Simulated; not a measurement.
The system is BIr.

```
CELL_PARAMETERS angstrom
3.04211 0.00000 0.00000
-1.52105 2.63454 0.00000
0.00000 0.00000 2.70297
ATOMIC_POSITIONS crystal
Ir 0.66667 0.33333 0.00000
B 0.00000 0.00000 0.50000
```

The cell comes from a database or a generator and needn't be the stable form of this composition.

| Quantity | Value |
| --- | --- |
| Program | unnamed code |
| Task | relaxation of cell and atoms |
| Functional | PBEsol |
| Potentials or basis | built-in PAW |
| Cutoff | 420 eV (not typed: the program's choice for these potentials) |
| k mesh | 10 × 10 × 10 |
| Occupations | fermi-dirac, width 0.05 eV |
| Spin | no spin polarisation |
| Hubbard terms | Ir d U = 5 eV |

At the start: volume 10.83 Å³/atom.

Question: Where does the relaxation end?

Answer: It ends after 6 steps and the volume is 10.63 Å³/atom (-1.8 %); space group P-6m2 (No. 187, to 0.05 Å).

The path:
```tsv
step	energy change (eV)	largest force (eV/Å)	volume (Å³)
1	0.0000	0.0000	21.66
2	-0.0051	0.0000	21.10
3	-0.0092	0.0000	21.28
4	-0.0092	0.0000	21.27
5	-0.0092	0.0000	21.27
6	-0.0089	0.0000	21.27
```

Final structure:
```cif
data_structure
_symmetry_space_group_name_H-M 'P 1'
_symmetry_Int_Tables_number 1
_cell_length_a 3.0105
_cell_length_b 3.0105
_cell_length_c 2.7097
_cell_angle_alpha 90.000
_cell_angle_beta 90.000
_cell_angle_gamma 120.000
_cell_volume 21.27
loop_
_atom_site_label
_atom_site_type_symbol
_atom_site_fract_x
_atom_site_fract_y
_atom_site_fract_z
_atom_site_occupancy
Ir1 Ir 0.66667 0.33333 0.00000 1
B1 B 0.00000 0.00000 0.50000 1
```

Caveat: the plane-wave basis is chosen anew once the cell has moved, so the energies of steps on either side of that aren't comparable; U without spin polarisation on a metal has little footing; the PAW data sets come from PBE, with cores solved anew for the run's functional, which leaves a small shift of forces and pressure; the U is typed as a test and isn't derived for this compound.

The PBEsol+U cell relaxation behind this (2 atoms in its input) needed 12 s of wall time on 2 threads of Arm Neoverse V2, with a peak memory of 0.32 GiB. Command: `dft run input.yaml --threads 2 --pin off --max-ram 5632MiB --backend cpu --events-out ev --progress --plain --runs-dir out`. The host was shared, so the time is rough. The program was a development build.
